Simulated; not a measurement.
# Se: a listed cell, distorted in several ways, part 2 of 2

How do energy, forces, pressure and gap of Se change under further strains and shifts, distortions that keep the symmetry, other functionals? Each case is one self-consistent run.

DFT PBEsol, scalar-relativistic, plane waves, PAW. Earlier steps stand in the parts before.

## 6. Functional and cell changed: r2SCAN

What differs from the listed cell: strain xx, yy, zz, yz, xz, xy = +2.3, +2.3, +2.3, +0.0, +0.0, +0.0 %.

Contents of input.yaml:

```yaml
crystal:
  lattice:
    - [-1.7419976571, 1.7419976571, 1.7419976571]
    - [1.7419976571, -1.7419976571, 1.7419976571]
    - [1.7419976571, 1.7419976571, -1.7419976571]
  atoms:
    - { symbol: Se, position: [0.0, 0.0, 0.0] }
basis:
  ecutwfc: 500
kpoints:
  mp_grid: { grid: [18, 18, 18] }
hamiltonian:
  xc: r2scan
scf:
  occupations: { method: gaussian, width: 0.1 }
output:
  forces: true
  stress: true
  eigenvalues: true
  populations: true
  write_density: true
  write_potential: true
  elf: true
  volumetric_format: npy
```

Command:

```bash
> dft run input.yaml --threads 1 --pin off --max-ram 1331MiB --backend cpu --events-out ev --progress --plain --runs-dir out
```

The program printed, shortened:

```text
Warning: RAYON_NUM_THREADS=1 ignored (pool sized by the plan → 1); use --threads N
[...]
Pseudopotentials: kind: paw
Pseudopotential: Se, paw, valence charge 16, recommended cutoff 500 eV (meta_gga), Se.paw
Functional definition: r2SCAN
[...]
Crystal: 1 atoms, lattice volume = 21.145 Å³
Basis set: ecut = 500 eV, 555 PW (Γ), exchange–correlation on 96×96×96 points (64 copies of the dense FFT grid, shifted against one another)
Bands: 12, of which v1, the nominal top of the filled ones, is band 8 counted from 1 (7 counted from 0)
Symmetry: 48 space group operations
Space group: Im-3m (ITA 229), of the structure as read, at distance tolerance 2.8e-5 Å
k-points: 195 of 5832
[...]
SCF iter   1: F=—  HF=-5477.396508 eV  |F-HF|=—  |Δ(HF+E_count)|=         —  Δρ=2.71e-3  dr2=1.17e-3  dr2_τ=9.42e-4  ethr=1.77e-3  ⟨swp⟩=5.0  Hψ=13627  notcnv=0
[...]
SCF iter   6: F=-5477.405162 eV  HF=-5477.405162 eV  |F-HF|=2.31e-9  |Δ(HF+E_count)|=   2.14e-9  Δρ=4.49e-6  dr2=2.43e-9  dr2_τ=7.51e-11  ethr=5.65e-10  ⟨swp⟩=5.5  Hψ=12580  notcnv=0
[...]
SCF converged after 6 iterations
Free energy (F): -5477.405162 eV
[...]
E sigma→0 (E₀):  -5477.403580 eV
Entropy (-TS):   -0.003163 eV (-3.163 meV/atom)
Fermi energy:    10.315569 eV
[...]
--- Forces (eV/Å), atoms counted from 1 ---
  atom   1  Se     0.00000000     0.00000000     0.00000000
[...]
--- Stress (GPa, compression-positive) ---
       -2.977615       0.000000       0.000000
        0.000000      -2.977615      -0.000000
        0.000000      -0.000000      -2.977615
  P = ⅓ Tr σ = -2.9776 GPa (-29.776 kbar)
--- Band table (eV; the first three rows and the last of 195) ---
  k-point 0: bands = ["-39.0041", "-39.0041", "-39.0041", "-38.9957", "-38.9957", "-6.1711", "13.1384", "13.1384", "13.1384", "22.1974", "23.1986", "23.1986"]
[...]
--- Löwdin populations: 1 site ---
  site symbol       q [e]
     0     Se     15.9578
  spilling = 0.002634 (of n_electrons = 16.000000)
```

It took 14 s on 1 thread of an x86-64 CPU, shared host; peak memory 0.41 GiB.

Per atom:

| atom | Löwdin electrons |
| --- | --- |
| Se1 | 15.96 |

The maps below are laid out on this run's own conventional cell (a, b, c = 3.484, 3.484, 3.484 Å).

Density in a lattice plane of the grid's cell (edges 3.48 and 3.48 Å, at 0.000 of the third edge), which holds Se.

Values in e/Å³, 12 rows by 12 columns:
```
22.16 11.48  2.23  0.67  0.27  0.13  0.08  0.13  0.27  0.67  2.23 11.47
 3.48  2.23  0.89  0.45  0.21  0.11  0.08  0.11  0.21  0.45  0.89  2.23
 0.81  0.67  0.45  0.27  0.15  0.10  0.08  0.10  0.15  0.27  0.45  0.67
 0.30  0.27  0.21  0.15  0.11  0.09  0.08  0.09  0.11  0.15  0.21  0.27
 0.13  0.13  0.11  0.10  0.09  0.08  0.08  0.08  0.09  0.10  0.11  0.13
 0.08  0.08  0.08  0.08  0.08  0.08  0.08  0.08  0.08  0.08  0.08  0.08
 0.13  0.13  0.11  0.10  0.09  0.08  0.08  0.08  0.09  0.10  0.11  0.13
 0.30  0.27  0.21  0.15  0.11  0.09  0.08  0.09  0.11  0.15  0.21  0.27
 0.81  0.67  0.45  0.27  0.15  0.10  0.08  0.10  0.15  0.27  0.45  0.67
 3.48  2.23  0.89  0.45  0.21  0.11  0.08  0.11  0.21  0.45  0.89  2.23
22.16 11.47  2.23  0.67  0.27  0.13  0.08  0.13  0.27  0.67  2.23 11.48
45.41 22.16  3.48  0.81  0.30  0.13  0.08  0.13  0.30  0.81  3.48 22.16
```
Columns run along the first of these edges and rows up along the second, over one cell in 12 and 12 even steps from the bottom left corner. Atoms in the plane (fractional): Se at (0.00, 0.00).

ELF in the same plane.

Ten even steps from '0' (0.05) to '9' (0.78):
```
124699987420002478999642
456899987420002478999865
788999986310001368999988
999999864210001246899999
999998653100000135689999
888876431000000013467888
666543210000000001234566
333221000000000000012233
000000000000000000000000
000000000000000000000000
000000000000000000000000
333221000000000000012233
666543210000000001234566
888876431000000013467888
999998653100000135689999
999999864210001246899999
788999986310001368999988
456899987420002478999865
124699987420002478999642
113689997520002579998631
```
Columns run along the first of these edges and rows up along the second, over one cell in 24 and 20 even steps from the bottom left corner. Atoms in the plane (fractional): Se at (0.00, 0.00).

Both are smooth fields of the valence electrons: close to the nuclei they are not physical.

The highest ELF values outside the cores: 0.79 in the shell around Se, 0.8 Å from Se.

## 7. The same system, input altered

Contents of input.yaml:

```yaml
crystal:
  lattice:
    - [-1.7419976571, 1.7419976571, 1.7419976571]
    - [1.7419976571, -1.7419976571, 1.7419976571]
    - [1.7419976571, 1.7419976571, -1.7419976571]
  atoms:
    - { symbol: Se, position: [0.0, 0.0, 0.0] }
basis:
  ecutwfc: 500
kpoints:
  mp_grid: { grid: [18, 18, 18], kspacing: 0.3 }
hamiltonian:
  xc: r2scan
scf:
  occupations: { method: gaussian, width: 0.1 }
  max_iter: 60
output:
  forces: true
  eigenvalues: true
  stress: true
```

Command:

```bash
> dft run input.yaml --threads 1 --pin off --max-ram 1331MiB --backend cpu --events-out ev --progress --plain --runs-dir out
```

The program printed:

```text
Error: invalid value for `kpoints.mp_grid.kspacing`: mutually exclusive with `grid` — set one or the other
```

Wall time 0.23 s (1 thread, shared host); peak memory 0.09 GiB.

## 8. Diagnosis

The program refused the input before any cycle. It says: «invalid value for `kpoints.mp_grid.kspacing`: mutually exclusive with `grid` — set one or the other»

In the input, kpoints.mp_grid.kspacing is 0.3. No mesh follows from the k-point block as it stands.

The cure: delete kpoints.mp_grid.kspacing.

## 9. A change within the space group

What differs from the listed cell: strain xx, yy, zz, yz, xz, xy = +1.6, +1.6, +1.6, +0.0, +0.0, +0.0 %.

Contents of input.yaml:

```yaml
crystal:
  lattice:
    - [-1.730431241, 1.730431241, 1.730431241]
    - [1.730431241, -1.730431241, 1.730431241]
    - [1.730431241, 1.730431241, -1.730431241]
  atoms:
    - { symbol: Se, position: [0.0, 0.0, 0.0] }
basis:
  ecutwfc: 420
kpoints:
  mp_grid: { grid: [18, 18, 18] }
hamiltonian:
  xc: pbesol
scf:
  occupations: { method: gaussian, width: 0.1 }
output:
  forces: true
  stress: true
  eigenvalues: true
```

Command:

```bash
> dft run input.yaml --threads 1 --pin off --max-ram 1331MiB --backend cpu --events-out ev --progress --plain --runs-dir out
```

The program printed, shortened:

```text
Warning: RAYON_NUM_THREADS=1 ignored (pool sized by the plan → 1); use --threads N
[...]
Pseudopotentials: kind: paw
Pseudopotential: Se, paw, valence charge 16, recommended cutoff 420 eV (normal), Se.paw
Functional definition: PBEsol
[...]
Crystal: 1 atoms, lattice volume = 20.726 Å³
Basis set: ecut = 420 eV, 381 PW (Γ), exchange–correlation on 48×48×48 points (8 copies of the dense FFT grid, shifted against one another)
Bands: 12, of which v1, the nominal top of the filled ones, is band 8 counted from 1 (7 counted from 0)
Symmetry: 48 space group operations
Space group: Im-3m (ITA 229), of the structure as read, at distance tolerance 2.7e-5 Å
k-points: 195 of 5832
[...]
SCF iter   1: F=—  HF=-5423.724921 eV  |F-HF|=—  |Δ(HF+E_count)|=         —  Δρ=1.66e-3  dr2=3.39e-4  ethr=1.77e-3  ⟨swp⟩=5.1  Hψ=13907  notcnv=0
[...]
SCF iter   6: F=-5423.724785 eV  HF=-5423.724785 eV  |F-HF|=3.57e-10  |Δ(HF+E_count)|=   2.97e-8  Δρ=3.61e-6  dr2=2.07e-9  ethr=5.01e-10  ⟨swp⟩=2.4  Hψ=8907  notcnv=0
[...]
SCF converged after 6 iterations
Free energy (F): -5423.724785 eV
[...]
E sigma→0 (E₀):  -5423.723173 eV
Entropy (-TS):   -0.003225 eV (-3.225 meV/atom)
Fermi energy:    10.741797 eV
[...]
--- Forces (eV/Å), atoms counted from 1 ---
  atom   1  Se     0.00000000    -0.00000000    -0.00000000
[...]
--- Stress (GPa, compression-positive) ---
       -5.386029       0.000000       0.000000
        0.000000      -5.386029       0.000000
        0.000000      -0.000000      -5.386029
  P = ⅓ Tr σ = -5.3860 GPa (-53.860 kbar)
--- Band table (eV; the first three rows and the last of 195) ---
  k-point 0: bands = ["-37.7243", "-37.7243", "-37.7243", "-37.7173", "-37.7173", "-5.2654", "13.5734", "13.5734", "13.5734", "21.4472", "23.1436", "23.1436"]
[...]
```

Wall time 5.8 s (1 thread of an x86-64 CPU, shared host); peak memory 0.35 GiB.

## 10. Changed: xc rpbe, ecutwfc left out

input.yaml: that of step 9 with these lines changed.

```diff
@@ -7,4 +7,2 @@
     - { symbol: Se, position: [0.0, 0.0, 0.0] }
-basis:
-  ecutwfc: 420
 kpoints:
@@ -12,3 +10,3 @@
 hamiltonian:
-  xc: pbesol
+  xc: rpbe
 scf:
@@ -17,3 +15,3 @@
   forces: true
+  eigenvalues: true
   stress: true
-  eigenvalues: true
```

Command:

```bash
> dft run input.yaml --threads 1 --pin off --max-ram 1331MiB --backend cpu --events-out ev --progress --plain --runs-dir out
```

The program printed, shortened:

```text
Warning: RAYON_NUM_THREADS=1 ignored (pool sized by the plan → 1); use --threads N
[...]
Pseudopotentials: kind: paw
Pseudopotential: Se, paw, valence charge 16, recommended cutoff 420 eV (normal), Se.paw
Functional definition: RPBE
[...]
Crystal: 1 atoms, lattice volume = 20.726 Å³
Basis set: ecut = 420 eV, 381 PW (Γ), exchange–correlation on 48×48×48 points (8 copies of the dense FFT grid, shifted against one another)
Bands: 12, of which v1, the nominal top of the filled ones, is band 8 counted from 1 (7 counted from 0)
Symmetry: 48 space group operations
Space group: Im-3m (ITA 229), of the structure as read, at distance tolerance 2.7e-5 Å
k-points: 195 of 5832
[...]
SCF iter   1: F=—  HF=-5474.437785 eV  |F-HF|=—  |Δ(HF+E_count)|=         —  Δρ=1.72e-3  dr2=1.59e-4  ethr=1.77e-3  ⟨swp⟩=5.1  Hψ=13865  notcnv=0
[...]
SCF iter   6: F=-5474.438196 eV  HF=-5474.438196 eV  |F-HF|=3.46e-10  |Δ(HF+E_count)|=  5.24e-10  Δρ=4.22e-6  dr2=2.55e-9  ethr=6.25e-10  ⟨swp⟩=5.2  Hψ=10371  notcnv=0
[...]
SCF converged after 6 iterations
Free energy (F): -5474.438196 eV
[...]
E sigma→0 (E₀):  -5474.436570 eV
Entropy (-TS):   -0.003252 eV (-3.252 meV/atom)
Fermi energy:    10.965978 eV
[...]
--- Forces (eV/Å), atoms counted from 1 ---
  atom   1  Se     0.00000000    -0.00000000    -0.00000000
[...]
--- Stress (GPa, compression-positive) ---
        0.550065      -0.000000      -0.000000
        0.000000       0.550065       0.000000
       -0.000000      -0.000000       0.550065
  P = ⅓ Tr σ = 0.5501 GPa (5.501 kbar)
--- Band table (eV; the first three rows and the last of 195) ---
  k-point 0: bands = ["-37.4923", "-37.4923", "-37.4923", "-37.4857", "-37.4857", "-5.0209", "13.7812", "13.7812", "13.7812", "21.8859", "23.3401", "23.3401"]
[...]
```

Wall time 6.2 s (1 thread of an x86-64 CPU, shared host); peak memory 0.35 GiB.

| run | ending | energy change | pressure (GPa) | gap (eV) | force (eV/Å) | cycles | time |
| --- | --- | --- | --- | --- | --- | --- | --- |
| step 9 | converged | - | -5.4 | 0.00 | 0.00 | 6 | 5.8 s |
| variant | converged | not comparable | 0.6 | 0.00 | 0.00 | 6 | 6.2 s |

A change of functional puts the total energy on another scale; the pressure goes from -5.4 to 0.6 GPa. At this fixed cell a higher pressure means that this functional prefers a larger volume than the reference.

## 11. Summary of results

This closing draws on all 2 parts.

| step | case | energy (meV/atom) | pressure (GPa) | largest force (eV/Å) | gap on the mesh (eV) |
| --- | --- | --- | --- | --- | --- |
| 2 | a change within a subgroup | +0.0 | 8.6 | 0.00 | 0.00 |
| 4 | a distortion that keeps the symmetry | +130.0* | -7.2 | 0.00 | 0.00 |
| 5 | a distortion of lower symmetry | +112.9* | 8.9 | 0.00 | 0.00 |
| 6 | functional and cell changed: r2SCAN | n/a | -3.0 | 0.00 | 0.00 |
| 9 | a change within the space group | +102.7* | -5.4 | 0.00 | 0.00 |

Energies are counted from step 2, with the smearing taken to zero; a star marks another k mesh, which can shift energies by itself, so starred rows don't rank against the others. Other atoms or functionals have another zero of energy (n/a). A gap of 0.00 means none on the mesh at this level.

What this shows: The distorted cells of the listed formula and level show no gap on the mesh. Spin polarisation is off in the runs that give these values; a magnetic solution could lie lower.
